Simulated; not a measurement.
# CHGeN (singlet): from a generated start to a stationary point

Aim: relax a generated start of CHGeN (singlet) and see which bonds hold.

The runs use an electronic-structure code, Gaussian basis; RKS PBE0/def2-TZVP.

## (1) The starting structure

4 atoms, charge 0, spin multiplicity 1.

Atoms are counted from 1 here; the program's logs count them from 0.

Bond lengths: C1–Ge2 1.879 Å, Ge2–N3 1.670 Å, N3–H4 1.004 Å. Angles: C1–Ge2–N3 151.4°, Ge2–N3–H4 135.4°.

As a file:

```xyz
4
charge 0, multiplicity 1
C    -1.8353   -0.4365   -0.0038
Ge   -0.0384    0.1114    0.0008
N     1.5974   -0.2264   -0.0013
H     2.4405    0.3193    0.0031
```

The start was built by rule and, where that kept it together, relaxed with GFN2-xTB. Sticks and bond lists go by distance. No spin-orbit coupling is included. 

## (2) The run

Input file in.yaml:

```yaml
crystal:
  periodic: [false, false, false]
  atoms:
    - {symbol: C, position_ang: [-1.835262, -0.436536, -0.003786]}
    - {symbol: Ge, position_ang: [-0.038427, 0.111394, 0.000828]}
    - {symbol: N, position_ang: [1.597397, -0.226353, -0.001266]}
    - {symbol: H, position_ang: [2.440510, 0.319333, 0.003070]}
basis:
  gaussian: {orbitals: def2-TZVP}
hamiltonian: {xc: pbe0}
relax: {f_tol: 0.004, max_steps: 80}
```

Launch:

```bash
dft run in.yaml --threads 1 --pin off --events-out ev --progress --plain --max-ram 2176MiB
```

What it wrote:

```text
Functional definition: PBE0
  name "PBE0"
  cite "Adamo & Barone, J. Chem. Phys. 110, 6158 (1999) doi:10.1063/1.478522"
  cite "Perdew, Burke & Ernzerhof, Phys. Rev. Lett. 77, 3865 (1996) doi:10.1103/PhysRevLett.77.3865"
  parent pbe
  parameter a = 0.25
  parameter kappa = 0.804
  parameter beta = 0.06672455060314922
  exchange = (1 - a)*pbe_x(kappa = kappa, mu = beta*pi^2/3) + a*exact_x
  correlation = pbe_c(beta = beta)
780 factors; their error is unknown
mean field evaluation 1: about -59033.4440 eV, gradient 7.2e1 eV
mean field evaluation 2: about -58961.1407 eV, gradient 1.5e2 eV
mean field evaluation 4: about -59042.9652 eV, gradient 2.1e1 eV
mean field evaluation 8: about -59044.2483 eV, gradient 2.5e-1 eV
mean field evaluation 16: about -59044.5201 eV, gradient 3.5e-4 eV
mean field -59044.52006887 eV, -2169.8460907177 hartree, gradient 1.5e-5 eV, S^2 0.000000; 1 other end points of the search recorded, 0 dependent functions left out
the calculation of the forces begins
reference -59044.52009039 eV, -2169.8460915088 hartree; 23, 23 occupied and 93, 93 virtual orbitals, 780 factors
relax step   1: F+E_penalty+E_count = -59044.52006887 eV  Δ(F+E_penalty+E_count) = +0.000e0 eV  max|allowed force component| = 7.453e-1 eV/Å  Δτ_max = 0.0000 Å  (63 SCF iters, accepted)
these checks for a lower state are left out or cut short: starts, cluster_reference, orbital_swaps, neighbouring_geometries, increment
780 factors; their error is unknown
mean field evaluation 32: about -59044.2623 eV, gradient 4.1e0 eV
mean field -59044.56085853 eV, -2169.8475897102 hartree, gradient 6.7e-6 eV, S^2 0.000000; 0 other end points of the search recorded, 0 dependent functions left out
the calculation of the forces begins
reference -59044.56088006 eV, -2169.8475905014 hartree; 23, 23 occupied and 93, 93 virtual orbitals, 780 factors
relax step   2: F+E_penalty+E_count = -59044.56085853 eV  Δ(F+E_penalty+E_count) = -4.079e-2 eV  max|allowed force component| = 5.593e-1 eV/Å  Δτ_max = 0.0394 Å  (52 SCF iters, accepted)
these checks for a lower state are left out or cut short: starts, cluster_reference, orbital_swaps, neighbouring_geometries, increment
780 factors; their error is unknown
mean field -59044.63206050 eV, -2169.8502063342 hartree, gradient 1.0e-5 eV, S^2 0.000000; 0 other end points of the search recorded, 0 dependent functions left out
the calculation of the forces begins
reference -59044.63208133 eV, -2169.8502070999 hartree; 23, 23 occupied and 93, 93 virtual orbitals, 780 factors
relax step   3: F+E_penalty+E_count = -59044.63206050 eV  Δ(F+E_penalty+E_count) = -7.120e-2 eV  max|allowed force component| = 1.320e0 eV/Å  Δτ_max = 0.1947 Å  (59 SCF iters, accepted)
these checks for a lower state are left out or cut short: starts, cluster_reference, orbital_swaps, neighbouring_geometries, increment
780 factors; their error is unknown
mean field -59044.65432985 eV, -2169.8510247180 hartree, gradient 1.0e-5 eV, S^2 0.000000; 0 other end points of the search recorded, 0 dependent functions left out
the calculation of the forces begins
reference -59044.65435060 eV, -2169.8510254805 hartree; 23, 23 occupied and 93, 93 virtual orbitals, 780 factors
relax step   4: F+E_penalty+E_count = -59044.65432985 eV  Δ(F+E_penalty+E_count) = -2.227e-2 eV  max|allowed force component| = 1.169e0 eV/Å  Δτ_max = 0.0507 Å  (54 SCF iters, accepted)
these checks for a lower state are left out or cut short: starts, cluster_reference, orbital_swaps, neighbouring_geometries, increment
780 factors; their error is unknown
mean field evaluation 64: about -59044.4048 eV, gradient 2.5e-2 eV
mean field -59044.67692454 eV, -2169.8518550572 hartree, gradient 1.3e-5 eV, S^2 0.000000; 0 other end points of the search recorded, 0 dependent functions left out
the calculation of the forces begins
reference -59044.67694531 eV, -2169.8518558206 hartree; 23, 23 occupied and 93, 93 virtual orbitals, 780 factors
relax step   5: F+E_penalty+E_count = -59044.67692454 eV  Δ(F+E_penalty+E_count) = -2.259e-2 eV  max|allowed force component| = 6.293e-2 eV/Å  Δτ_max = 0.0198 Å  (54 SCF iters, accepted)
these checks for a lower state are left out or cut short: starts, cluster_reference, orbital_swaps, neighbouring_geometries, increment
780 factors; their error is unknown
mean field -59044.67704314 eV, -2169.8518594157 hartree, gradient 9.9e-6 eV, S^2 0.000000; 0 other end points of the search recorded, 0 dependent functions left out
the calculation of the forces begins
reference -59044.67706391 eV, -2169.8518601793 hartree; 23, 23 occupied and 93, 93 virtual orbitals, 780 factors
relax step   6: F+E_penalty+E_count = -59044.67704314 eV  Δ(F+E_penalty+E_count) = -1.186e-4 eV  max|allowed force component| = 1.925e-2 eV/Å  Δτ_max = 0.0032 Å  (57 SCF iters, accepted)
these checks for a lower state are left out or cut short: starts, cluster_reference, orbital_swaps, neighbouring_geometries, increment
780 factors; their error is unknown
mean field -59044.67704887 eV, -2169.8518596265 hartree, gradient 9.9e-6 eV, S^2 0.000000; 0 other end points of the search recorded, 0 dependent functions left out
the calculation of the forces begins
reference -59044.67706965 eV, -2169.8518603901 hartree; 23, 23 occupied and 93, 93 virtual orbitals, 780 factors
relax step   7: F+E_penalty+E_count = -59044.67704887 eV  Δ(F+E_penalty+E_count) = -5.736e-6 eV  max|allowed force component| = 1.514e-3 eV/Å  Δτ_max = 0.0011 Å  (58 SCF iters, accepted)
780 factors; their error is unknown
mean field evaluation 96: about -59032.6298 eV, gradient 5.6e1 eV
mean field -59044.67704887 eV, -2169.8518596265 hartree, gradient 9.9e-6 eV, S^2 0.000000; 2 other end points of the search recorded, 0 dependent functions left out
the calculation of the forces begins
reference -59044.67706965 eV, -2169.8518603901 hartree; 23, 23 occupied and 93, 93 virtual orbitals, 780 factors
Total energy: -59044.67706965 eV, -2169.8518603901 hartree
Atom 0 at    -1.817858    -0.253390    -0.002403 Å, force    -0.000308    -0.000470    -0.000004 eV/Å
Atom 1 at     0.029454    -0.118616    -0.000884 Å, force     0.000610     0.001514     0.000012 eV/Å
Atom 2 at     1.710382    -0.366207    -0.002287 Å, force     0.000723    -0.001245    -0.000009 eV/Å
Atom 3 at     2.242240     0.506051     0.004421 Å, force    -0.001025     0.000201     0.000001 eV/Å
Dipole moment:     0.254837     0.310829     0.002408 e Å
```

Run time: 40 s. Hardware: 1 thread of AMD EPYC 7R43, shared host; peak memory 0.27 GiB.

Step by step:

| step | energy from step 1 (eV) | largest force component (eV/Å) |
| --- | --- | --- |
| 1 | 0.0000 | 0.7453 |
| 2 | -0.0408 | 0.5593 |
| 3 | -0.1120 | 1.3200 |
| 4 | -0.1343 | 1.1689 |
| 5 | -0.1569 | 0.0629 |
| 6 | -0.1570 | 0.0192 |
| 7 | -0.1570 | 0.0015 |

Distances of close pairs at the start and the end, largest changes first:

| bond | before (Å) | after (Å) | change (Å) |
| --- | --- | --- | --- |
| Ge2–N3 | 1.670 | 1.699 | +0.029 |
| C1–Ge2 | 1.879 | 1.852 | -0.026 |
| N3–H4 | 1.004 | 1.022 | +0.017 |

Mulliken charges at the end point, from the report:

| atom | value (e) |
| --- | --- |
| C1 | -0.09 |
| Ge2 | 0.38 |
| N3 | -0.53 |
| H4 | 0.24 |

At the end: Bond lengths: C1–Ge2 1.852 Å, Ge2–N3 1.699 Å, N3–H4 1.022 Å. Angles: C1–Ge2–N3 167.4°, Ge2–N3–H4 113.0°.

## (3) What came out

| quantity | value |
| --- | --- |
| steps | 7 |
| energy gained | 0.157 eV |
| shift from the start (rms) | 0.222 Å |
| total energy | -59044.6771 eV |
| dipole moment | 1.93 D |

**Reading.** The bonds of the start are those of the end. Ge2–N3 went from 1.670 to 1.699 Å. No vibrations were run, so this is a stationary point, not a proven minimum, and this spin need not be the ground state's.
